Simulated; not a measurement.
# CH7BSSi: single points with varied inputs, part 2 of 2

Gaussian basis; the settings change from run to run.

## Step 7: CAM-B3LYP/6-31G*

This run has atoms shaken by 0.03 Å, D4 dispersion, the search for lower states set to full.

File in.yaml:

```yaml
crystal:
  periodic: [false, false, false]
  atoms:
    - {symbol: C, position_ang: [-1.070473, 1.958281, 0.043891]}
    - {symbol: B, position_ang: [-0.391023, 0.525751, -0.063325]}
    - {symbol: S, position_ang: [1.007553, 0.027402, 0.831502]}
    - {symbol: Si, position_ang: [1.178786, -2.004216, 0.018262]}
    - {symbol: H, position_ang: [-1.047070, 2.459552, -0.917605]}
    - {symbol: H, position_ang: [-0.523979, 2.583361, 0.872052]}
    - {symbol: H, position_ang: [-2.146265, 1.829882, 0.405806]}
    - {symbol: H, position_ang: [-0.915622, -0.245308, -0.896250]}
    - {symbol: H, position_ang: [-0.009929, -2.755084, 0.417009]}
    - {symbol: H, position_ang: [2.340833, -2.570527, 0.774027]}
    - {symbol: H, position_ang: [1.493417, -1.961540, -1.436674]}
basis:
  gaussian: {orbitals: "6-31G*"}
hamiltonian: {xc: {name: CAM-B3LYP}, dispersion: d4}
scf: {lower_state_search: full}
output: {forces: true}
```

Launch:

```
$ dft run in.yaml --threads 2 --pin off --events-out ev --progress --plain --max-ram 4352MiB
```

Standard output:

```text
Functional definition: CAM-B3LYP
  name "CAM-B3LYP"
  cite "Yanai, Tew & Handy, Chem. Phys. Lett. 393, 51 (2004) doi:10.1016/j.cplett.2004.06.011"
  cite "Iikura, Tsuneda, Yanai & Hirao, J. Chem. Phys. 115, 3540 (2001) doi:10.1063/1.1383587"
  cite "Becke, Phys. Rev. A 38, 3098 (1988) doi:10.1103/PhysRevA.38.3098"
  cite "Lee, Yang & Parr, Phys. Rev. B 37, 785 (1988) doi:10.1103/PhysRevB.37.785"
  cite "Vosko, Wilk & Nusair, Can. J. Phys. 58, 1200 (1980) doi:10.1139/p80-159"
  parameter alpha = 0.19
  parameter beta = 0.46
  parameter omega = 0.33/bohr
  parameter ac = 0.81
  # Exact exchange under (alpha + beta erf(omega r))/r, Becke's under what is left of 1/r.
  exchange = (1 - alpha - beta)*b88_x + beta*b88_x_sr(omega) + alpha*exact_x + beta*exact_x_lr(omega)
  correlation = (1 - ac)*vwn5_c + ac*lyp_c
842 factors; integrals over basis functions are off by at most 7.8e-4 eV
319 factors; integrals over basis functions are off by at most 6.6e-6 eV
mean field evaluation 1: about -20536.9985 eV, gradient 3.0e1 eV
mean field evaluation 2: about -20537.1767 eV, gradient 3.0e1 eV
mean field evaluation 4: about -20539.4216 eV, gradient 1.5e0 eV
mean field evaluation 8: about -20539.4305 eV, gradient 3.1e-2 eV
mean field evaluation 16: about -20539.4305 eV, gradient 2.1e-5 eV
mean field -20539.43052531 eV, -754.8101496792 hartree, gradient 2.1e-5 eV, S^2 0.000000; 0 other end points of the search recorded, 0 dependent functions left out
the calculation of the forces begins
reference -20539.43064791 eV, -754.8101541847 hartree; 24, 24 occupied and 58, 58 virtual orbitals, 842 factors
Total energy: -20539.63039898 eV, -754.8174949011 hartree
Atom 0 at    -1.070473     1.958281     0.043891 Å, force     0.463436    -0.075069     2.851332 eV/Å
Atom 1 at    -0.391023     0.525751    -0.063325 Å, force    -2.086906     0.353387    -1.796633 eV/Å
Atom 2 at     1.007553     0.027402     0.831502 Å, force     0.999944    -0.804862     0.413368 eV/Å
Atom 3 at     1.178786    -2.004216     0.018262 Å, force     0.863458     0.628936     0.651921 eV/Å
Atom 4 at    -1.047070     2.459552    -0.917605 Å, force    -0.153502     0.285507    -0.165091 eV/Å
Atom 5 at    -0.523979     2.583361     0.872052 Å, force    -1.040355    -0.763443    -1.679179 eV/Å
Atom 6 at    -2.146265     1.829882     0.405806 Å, force     1.188386     0.236108    -0.681478 eV/Å
Atom 7 at    -0.915622    -0.245308    -0.896250 Å, force     0.510473     0.435961     0.716853 eV/Å
Atom 8 at    -0.009929    -2.755084     0.417009 Å, force    -0.342027    -0.202307    -0.222865 eV/Å
Atom 9 at     2.340833    -2.570527     0.774027 Å, force    -0.162617    -0.007071    -0.271244 eV/Å
Atom 10 at     1.493417    -1.961540    -1.436674 Å, force    -0.240290    -0.087148     0.183015 eV/Å
Dipole moment:    -0.071385    -0.192914    -0.151736 e Å
```

It took 2.5 s on 2 threads of Arm Neoverse V1, shared host.

Largest force 2.890 eV/Å, dipole 1.23 D.

## Step 8: HSE06/def2-mTZVPP

Set apart from the defaults: atoms shaken by 0.08 Å, D4 dispersion.

File in.yaml:

```yaml
crystal:
  periodic: [false, false, false]
  atoms:
    - {symbol: C, position_ang: [-1.004377, 1.922673, -0.087671]}
    - {symbol: B, position_ang: [-0.279798, 0.625924, -0.032909]}
    - {symbol: S, position_ang: [1.033048, -0.025273, 0.800578]}
    - {symbol: Si, position_ang: [1.210420, -2.131917, 0.069782]}
    - {symbol: H, position_ang: [-1.204091, 2.491736, -0.762006]}
    - {symbol: H, position_ang: [-0.569914, 2.546567, 0.925052]}
    - {symbol: H, position_ang: [-2.178024, 1.891709, 0.464470]}
    - {symbol: H, position_ang: [-0.958153, -0.348804, -0.941813]}
    - {symbol: H, position_ang: [0.003861, -2.792572, 0.244398]}
    - {symbol: H, position_ang: [2.413368, -2.572438, 0.781624]}
    - {symbol: H, position_ang: [1.369647, -1.875202, -1.322172]}
basis:
  gaussian: {orbitals: def2-mTZVPP}
hamiltonian: {xc: {name: HSE06}, dispersion: d4}
```

The command is unchanged.

Standard output:

```text
Functional definition: HSE06
  name "HSE06"
  cite "Heyd, Scuseria & Ernzerhof, J. Chem. Phys. 118, 8207 (2003) doi:10.1063/1.1564060"
  cite "Krukau, Vydrov, Izmaylov & Scuseria, J. Chem. Phys. 125, 224106 (2006) doi:10.1063/1.2404663"
  cite "Heyd & Scuseria, J. Chem. Phys. 120, 7274 (2004) doi:10.1063/1.1668634"
  cite "Ernzerhof & Perdew, J. Chem. Phys. 109, 3313 (1998) doi:10.1063/1.476928"
  cite "Perdew, Burke & Ernzerhof, Phys. Rev. Lett. 77, 3865 (1996) doi:10.1103/PhysRevLett.77.3865"
  parent pbe
  parameter a = 0.25
  parameter omega = 0.11/bohr
  # The whole range is PBE's own exchange, as in plane waves. The composition of these papers is wPBEh.
  exchange = pbe_x - a*pbe_x_sr(omega) + a*exact_x_sr(omega)
  correlation = pbe_c
1276 factors; their error is unknown
114 factors; integrals over basis functions are off by at most 4.4e-7 eV
mean field evaluation 1: about -20521.8404 eV, gradient 5.4e1 eV
mean field evaluation 2: about -20513.8703 eV, gradient 7.1e1 eV
mean field evaluation 4: about -20529.0727 eV, gradient 5.0e0 eV
mean field evaluation 8: about -20529.1423 eV, gradient 2.9e-2 eV
mean field evaluation 16: about -20529.2596 eV, gradient 4.0e-5 eV
mean field -20529.25958817 eV, -754.4363746333 hartree, gradient 4.0e-5 eV, S^2 0.000000; 0 other end points of the search recorded, 0 dependent functions left out
reference -20529.25963409 eV, -754.4363763207 hartree; 24, 24 occupied and 103, 103 virtual orbitals, 1276 factors
Total energy: -20529.46502370 eV, -754.4439242498 hartree
```

Wall time 2.3 s (2 threads of Arm Neoverse V1, shared host).

## Step 9: PBE-QIDH/def2-SVP

Options: the search for lower states set to off.

File in.yaml:

```yaml
crystal:
  periodic: [false, false, false]
  atoms:
    - {symbol: C, position_ang: [-1.043535, 1.952693, 0.081441]}
    - {symbol: B, position_ang: [-0.433241, 0.533052, -0.103888]}
    - {symbol: S, position_ang: [0.993697, 0.018431, 0.851399]}
    - {symbol: Si, position_ang: [1.233316, -1.968838, 0.070203]}
    - {symbol: H, position_ang: [-1.046134, 2.477216, -0.881604]}
    - {symbol: H, position_ang: [-0.539935, 2.579226, 0.819119]}
    - {symbol: H, position_ang: [-2.100018, 1.861636, 0.361021]}
    - {symbol: H, position_ang: [-0.906841, -0.240545, -0.888890]}
    - {symbol: H, position_ang: [0.018064, -2.776785, 0.334966]}
    - {symbol: H, position_ang: [2.397039, -2.571798, 0.766252]}
    - {symbol: H, position_ang: [1.492985, -1.921287, -1.389317]}
basis:
  gaussian: {orbitals: def2-SVP}
hamiltonian: {xc: {name: PBE-QIDH}}
scf: {lower_state_search: off}
output: {forces: true}
```

Same command.

Standard output:

```text
Functional definition: PBE-QIDH
  name "PBE-QIDH"
  cite "Brémond, Sancho-García, Pérez-Jiménez & Adamo, J. Chem. Phys. 141, 031101 (2014) doi:10.1063/1.4890314"
  cite "Perdew, Burke & Ernzerhof, Phys. Rev. Lett. 77, 3865 (1996) doi:10.1103/PhysRevLett.77.3865"
  parameter a = 3^(-1/3)
  parameter c = 1/3
  exchange = (1 - a)*pbe_x + a*exact_x
  correlation = (1 - c)*pbe_c + c*(mp2_os + mp2_ss)
these checks for a lower state are left out or cut short: starts, cluster_reference, orbital_swaps, neighbouring_geometries, increment
979 factors; integrals over basis functions are off by at most 1.1e-3 eV
mean field evaluation 1: about -20512.0684 eV, gradient 2.7e1 eV
mean field evaluation 2: about -20512.1122 eV, gradient 2.7e1 eV
mean field evaluation 4: about -20514.1583 eV, gradient 1.9e0 eV
mean field evaluation 8: about -20514.1743 eV, gradient 2.9e-2 eV
mean field evaluation 16: about -20514.1743 eV, gradient 5.1e-6 eV
mean field -20514.17430215 eV, -753.8820005972 hartree, gradient 9.4e-7 eV, S^2 0.000000; 0 other end points of the search recorded, 0 dependent functions left out
12 core orbitals not correlated: weight in the atoms' cores, before any rotation towards them, 1.000 or more for the frozen orbitals, at most 0.000 for the correlated occupied ones
reference -20514.17431400 eV, -753.8820010328 hartree; 12, 12 occupied and 75, 75 virtual orbitals, 979 factors
second order -14.38518081 eV of doubles, -0.00000000 eV of singles
the calculation of the forces begins
Total energy: -20518.96937427 eV, -754.0582162475 hartree
Atom 0 at    -1.043535     1.952693     0.081441 Å, force    -0.043672     0.063502    -0.003237 eV/Å
Atom 1 at    -0.433241     0.533052    -0.103888 Å, force     0.094980     0.022340     0.088848 eV/Å
Atom 2 at     0.993697     0.018431     0.851399 Å, force    -0.005512     0.066640     0.029524 eV/Å
Atom 3 at     1.233316    -1.968838     0.070203 Å, force     0.040525    -0.111067    -0.021435 eV/Å
Atom 4 at    -1.046134     2.477216    -0.881604 Å, force     0.020109     0.021092    -0.086107 eV/Å
Atom 5 at    -0.539935     2.579226     0.819119 Å, force     0.064595     0.043327     0.075444 eV/Å
Atom 6 at    -2.100018     1.861636     0.361021 Å, force    -0.078196    -0.035855     0.029099 eV/Å
Atom 7 at    -0.906841    -0.240545    -0.888890 Å, force    -0.073271    -0.100769    -0.111480 eV/Å
Atom 8 at     0.018064    -2.776785     0.334966 Å, force     0.040960     0.019957    -0.013418 eV/Å
Atom 9 at     2.397039    -2.571798     0.766252 Å, force    -0.050486     0.020200    -0.033343 eV/Å
Atom 10 at     1.492985    -1.921287    -1.389317 Å, force    -0.010031    -0.009366     0.046104 eV/Å
Dipole moment:    -0.098298    -0.055693    -0.110828 e Å
Checks for a lower state left out: starts, cluster_reference, orbital_swaps, neighbouring_geometries, increment
```

It took 5.5 s on 2 threads of Arm Neoverse V1, shared host.

Largest force 0.167 eV/Å, dipole 0.76 D.

## Step 10: The runs in one table

```
                level  charge  multiplicity               geometry  functions  energy (eV)   time
      PBE0/def2-mTZVP       0             1                relaxed        103   -20532.924  1.6 s
     B3LYP/def2-TZVPD       0             3                relaxed        226   -20539.490   12 s
B2GP-PLYP/aug-cc-pVDZ       0             1  relaxed, point charge        163   -20529.789   53 s
      SVWN5/def2-SVPD       0             3  relaxed, point charge        147   -20445.065   26 s
            PBE/6-31G      -1             2                relaxed         58   -20525.676  5.5 s
     CAM-B3LYP/6-31G*       0             1                 shaken         82   -20539.630  2.5 s
    HSE06/def2-mTZVPP       0             1                 shaken        127   -20529.465  2.3 s
    PBE-QIDH/def2-SVP       0             1                relaxed         99   -20518.969  5.5 s
```

## Step 11: Results

This closing draws on all 2 parts.

| quantity | value |
| --- | --- |
| runs | 8 |
| quickest | PBE0/def2-mTZVP, 1.6 s |
| slowest | B2GP-PLYP/aug-cc-pVDZ, 53 s |
| spread of total energies, same state and geometry | 14.0 eV |

B2GP-PLYP/aug-cc-pVDZ took 33 times as long as PBE0/def2-mTZVP. The jobs differ in tasks and options as well as level. The totals spread over 14 eV; they can't be compared across methods or bases. At the PBE0-D4/def2-TZVP geometry and in the same state, runs without warnings or point charges leave forces up to 0.17 eV/Å (PBE-QIDH/def2-SVP), against 2.9 eV/Å where the atoms were moved.
